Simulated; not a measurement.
# CdAg: stress in a strained cell

CdAg is deformed so: equal xy, yz and zx engineering shear strains of -1 %. What stress and forces result, by LAPW, PAW and all-electron datasets made for the crystal?

Program: an electronic-structure code. Level of theory: DFT PBEsol, scalar-relativistic. These are calculated values, not measurements.

## 1. The system as given

Symmetry: Pm-3m, No. 221, cubic system. The conventional cell has a = 3.330 Å, b = 3.330 Å, c = 3.330 Å, α = 90.00°, β = 90.00°, γ = 90.00°. Cd (site symmetry m-3m) has 8 Ag at 2.88 Å as nearest neighbours. Ag (site symmetry m-3m) is surrounded by 8 Cd at 2.88 Å.

Coordinates:

```xyz
2
Lattice="3.3300 0.0000 0.0000 0.0000 3.3300 0.0000 0.0000 0.0000 3.3300" Properties=species:S:1:pos:R:3 pbc="T T T"
Cd    1.6650    1.6650    1.6650
Ag    0.0000    0.0000    0.0000
```

Atoms are numbered in the order of the input: Cd1, Ag2.

## 2. The deformed structure

Space group Pm-3m before, R-3m after.

## 3. LAPW, all electrons

Input file input.yaml:

```yaml
crystal:
  lattice:
    - [3.33, -0.01665, -0.01665]
    - [-0.01665, 3.33, -0.01665]
    - [-0.01665, -0.01665, 3.33]
  atoms:
    - { symbol: Cd, position: [0.5, 0.5, 0.5] }
    - { symbol: Ag, position: [0.0, 0.0, 0.0] }
kpoints:
  mp_grid: { grid: [12, 12, 12] }
  band_path:
    path:
      - [0.0, 0.0, 0.0]
      - [0.5, 0.0, 0.0]
      - [0.5, -0.5, 0.5]
      - [0.4901240068, -0.5098759932, 0.4901240068]
      - [0.4901240068, 0.4901240068, 0.4901240068]
      - [0.0, 0.0, 0.0]
      - [0.5, -0.5, 0.0]
    npoints: 5
scf:
  occupations: { method: fermi_dirac, width: 0.05 }
hamiltonian:
  xc: pbesol
  pseudopotentials: { kind: all_electron, lapw: { basis_error: 0.00025 } }
output:
  forces: true
  stress: true
  eigenvalues: true
```

On the command line:

```
$ dft run input.yaml --threads 1 --pin off --max-ram 3072MiB --backend cpu --events-out ev --progress --plain --runs-dir out
```

The log of the run, cut to the lines that bear on the results:

```text
LAPW: plane waves up to 8.642 Å⁻¹, error target 2.5e-4 eV per atom; small_component_spin mean_spin; Ag in spheres of 1.427 Å, 29 of its electrons in bands, Dirac shells []; Cd in spheres of 1.428 Å, 20 of its electrons in bands, Dirac shells []
[...]
Pseudopotentials: kind: all_electron
Pseudopotential: Cd, LAPW, valence charge 20, Koelling and Harmon's equation, gaussian nucleus
Pseudopotential: Ag, LAPW, valence charge 29, Koelling and Harmon's equation, gaussian nucleus
Functional definition: PBEsol
[...]
Crystal: 2 atoms, lattice volume = 36.923 Å³
Basis set: ecut = 284.56518413544757 eV, 413 PW (Γ), exchange–correlation at level 2
Bands: 30, of which v1, the nominal top of the filled ones, is band 25 counted from 1 (24 counted from 0)
Symmetry: 12 space group operations
Space group: R-3m (ITA 166), of the structure as read, at distance tolerance 3.3e-5 Å
k-points: 189 of 1728
[...]
SCF iter   1: F=—  HF=-296753.611837 eV  |F-HF|=—  |Δ(HF+E_count)|=         —  Δρ=2.15e-2  dr2=1.23e-1  ethr=2.49e-4  ⟨swp⟩=3.0  Hψ=36009  notcnv=0
[...]
SCF iter  10: F=-296753.230814 eV  HF=-296753.230814 eV  |F-HF|=5.87e-8  |Δ(HF+E_count)|=   2.67e-8  Δρ=8.06e-6  dr2=3.24e-8  ethr=4.87e-10  ⟨swp⟩=2.0  Hψ=16133  notcnv=0
[...]
NSCF: frozen V_eff on 31 k-points
SCF converged after 10 iterations
Free energy (F): -296753.230814 eV
[...]
E sigma→0 (E₀):  -296753.228747 eV
Entropy (-TS):   -0.004132 eV (-2.066 meV/atom)
Fermi energy:    17.946948 eV
[...]
--- Forces (eV/Å), atoms counted from 1 ---
  atom   1  Cd    -0.00000000     0.00000000    -0.00000000
  atom   2  Ag     0.00000000     0.00000000    -0.00000000
[...]
--- Stress (GPa, compression-positive) ---
       -1.661173       0.454319       0.454319
        0.454319      -1.661173       0.454319
        0.454319       0.454319      -1.661173
  P = ⅓ Tr σ = -1.6612 GPa (-16.612 kbar)
--- Band table (eV; the first three rows and the last of 189) ---
[...]
```

Run time: 78 s. Hardware: 1 thread of Arm Neoverse V1, shared host; peak memory 0.86 GiB.

Result: pressure -1.66 GPa; no gap.

## 4. PAW on the default files

Input file input.yaml:

```yaml
crystal:
  lattice:
    - [3.33, -0.01665, -0.01665]
    - [-0.01665, 3.33, -0.01665]
    - [-0.01665, -0.01665, 3.33]
  atoms:
    - { symbol: Cd, position: [0.5, 0.5, 0.5] }
    - { symbol: Ag, position: [0.0, 0.0, 0.0] }
kpoints:
  mp_grid: { grid: [12, 12, 12] }
scf:
  occupations: { method: fermi_dirac, width: 0.05 }
hamiltonian:
  xc: pbesol
  pseudopotentials: { kind: paw }
output:
  forces: true
  stress: true
  eigenvalues: true
  efg: { contact_densities: true }
```

On the command line:

```
$ dft run input.yaml --threads 1 --pin off --max-ram 3072MiB --backend cpu --events-out ev --progress --plain --runs-dir out
```

The log of the run, cut to the lines that bear on the results:

```text
Ag, Cd: output.efg is read without spin–orbit coupling, which moves field gradients at and beside such atoms by some per cent and up to a factor of two; PAW files take it under magnetization.noncollinear and magnetization.spin_orbit
[...]
Pseudopotentials: kind: paw
Pseudopotential: Cd, paw, valence charge 20, recommended cutoff 420 eV (normal)
Pseudopotential: Ag, paw, valence charge 19, recommended cutoff 420 eV (normal)
Functional definition: PBEsol
[...]
Crystal: 2 atoms, lattice volume = 36.923 Å³
Basis set: ecut = 420 eV, 739 PW (Γ), exchange–correlation on 48×48×48 points (8 copies of the dense FFT grid, shifted against one another)
Bands: 24, of which v1, the nominal top of the filled ones, is band 20 counted from 1 (19 counted from 0)
Symmetry: 12 space group operations
Space group: R-3m (ITA 166), of the structure as read, at distance tolerance 3.3e-5 Å
k-points: 189 of 1728
[...]
Free energy (F): -15706.462557 eV
[...]
E sigma→0 (E₀):  -15706.460491 eV
Entropy (-TS):   -0.004132 eV (-2.066 meV/atom)
Fermi energy:    16.618722 eV
[...]
--- Forces (eV/Å), atoms counted from 1 ---
  atom   1  Cd     0.00000000     0.00000000     0.00000000
  atom   2  Ag    -0.00000000     0.00000000    -0.00000000
[...]
--- Stress (GPa, compression-positive) ---
       -1.642607       0.454824       0.454824
        0.454824      -1.642607       0.454824
        0.454824       0.454824      -1.642607
  P = ⅓ Tr σ = -1.6426 GPa (-16.426 kbar)
--- PAW observables at the nuclei: V_zz in 10²¹ V/m², potentials from the cell's mean, atoms counted from 1 ---
  atom   1  Cd V_zz =    -0.441476   η = 0.0000   by run symmetry: allowed
            electrostatic potential = -7712.645338 V   contact ρ = 1034401.451577 e/Å³
  atom   2  Ag V_zz =    -0.077766   η = 0.0000   by run symmetry: allowed
            electrostatic potential = -7481.705439 V   contact ρ = 947000.641207 e/Å³
--- Band table (eV; the first three rows and the last of 189) ---
[... band rows left out ...]
[...]
```

Run time: 9.3 s. Hardware: 1 thread of Arm Neoverse V1, shared host; peak memory 0.45 GiB.

Read from it: pressure -1.64 GPa; no gap; Vzz Cd1 -0.44 (η = 0.00), Ag2 -0.08 (η = 0.00) (10²¹ V/m²).

## 5. All-electron PAW on datasets made for the crystal

input.yaml: that of step 4 with these lines changed.

```diff
@@ -14,3 +14,3 @@
   xc: pbesol
-  pseudopotentials: { kind: paw }
+  pseudopotentials: { kind: all_electron, datasets: crystal }
 output:
```

On the command line:

```
$ dft run input.yaml --threads 1 --pin off --max-ram 3072MiB --backend cpu --events-out ev --progress --plain --runs-dir out
```

The log of the run, cut to the lines that bear on the results:

```text
[...]
Ag, Cd: output.efg is read without spin–orbit coupling, which moves field gradients at and beside such atoms by some per cent and up to a factor of two; PAW files take it under magnetization.noncollinear and magnetization.spin_orbit
[...]
Pseudopotentials: kind: all_electron
Pseudopotential: Cd, paw, valence charge 20, recommended cutoff 260 eV (normal), Koelling and Harmon's equation, gaussian nucleus
Pseudopotential: Ag, paw, valence charge 19, recommended cutoff 260 eV (normal), Koelling and Harmon's equation, gaussian nucleus
Functional definition: PBEsol
[...]
Crystal: 2 atoms, lattice volume = 36.923 Å³
Basis set: ecut = 260 eV, 359 PW (Γ), exchange–correlation on 36×36×36 points (8 copies of the dense FFT grid, shifted against one another)
Bands: 16, of which v1, the nominal top of the filled ones, is band 12 counted from 1 (11 counted from 0)
[...]
  atom   1  Cd    -0.00000000    -0.00000000     0.00000000
  atom   2  Ag     0.00000000    -0.00000000     0.00000000
[...]
--- Stress (GPa, compression-positive) ---
       -1.660430       0.454487       0.454487
        0.454487      -1.660430       0.454487
        0.454487       0.454487      -1.660430
  P = ⅓ Tr σ = -1.6604 GPa (-16.604 kbar)
  It holds what live shells' own plane waves past their cutoff add
--- PAW observables at the nuclei: V_zz in 10²¹ V/m², potentials from the cell's mean, atoms counted from 1 ---
  atom   1  Cd V_zz =    -0.455113   η = 0.0000   by run symmetry: allowed
            electrostatic potential = -7710.705072 V   contact ρ = 1034372.216922 e/Å³
  atom   2  Ag V_zz =    -0.080020   η = 0.0000   by run symmetry: allowed
            electrostatic potential = -7479.810529 V   contact ρ = 946994.671620 e/Å³
--- Band table (eV; the first three rows and the last of 189) ---
  k-point 0: bands = ["8.6015", "8.6015", "9.1349", "9.2896", "9.3303", "9.3303", "12.8084", "12.8084", "13.6949", "13.6949", "13.7105", "22.8950", "22.9624", "22.9624"]
[...]
```

It took 22 s on 1 thread of Arm Neoverse V1, shared host; peak memory 0.68 GiB.

This run gives: pressure -1.66 GPa; no gap; Vzz Cd1 -0.46 (η = 0.00), Ag2 -0.08 (η = 0.00) (10²¹ V/m²).

## 6. Side by side

Stress (GPa, compression positive):

```csv
method,xx,yy,zz,yz,xz,xy
LAPW,-1.66,-1.66,-1.66,0.45,0.45,0.45
PAW,-1.64,-1.64,-1.64,0.45,0.45,0.45
crystal datasets,-1.66,-1.66,-1.66,0.45,0.45,0.45
```

| method | pressure (GPa) | Vzz Cd1 (10²¹ V/m²) | Vzz Ag2 (10²¹ V/m²) | SCF cycles, all passes |
| --- | --- | --- | --- | --- |
| LAPW | -1.66 | – | – | 10 |
| PAW | -1.64 | -0.44 | -0.08 | 6 |
| crystal datasets | -1.66 | -0.46 | -0.08 | 8 |

## 7. What came out

| quantity | value |
| --- | --- |
| pressure | LAPW -1.66, PAW -1.64, crystal datasets -1.66 GPa |
| largest shear or deviatoric stress (LAPW) | 0.45 GPa |

In words: The largest part of the stress beyond the pressure is 0.45 GPa in size; the atoms are carried along and not relaxed. No run of the undeformed cell stands beside it, so the pressure holds what the given cell had before the change. PAW: stress within 0.02 GPa of LAPW. Crystal datasets: stress within 0.01 GPa of LAPW.
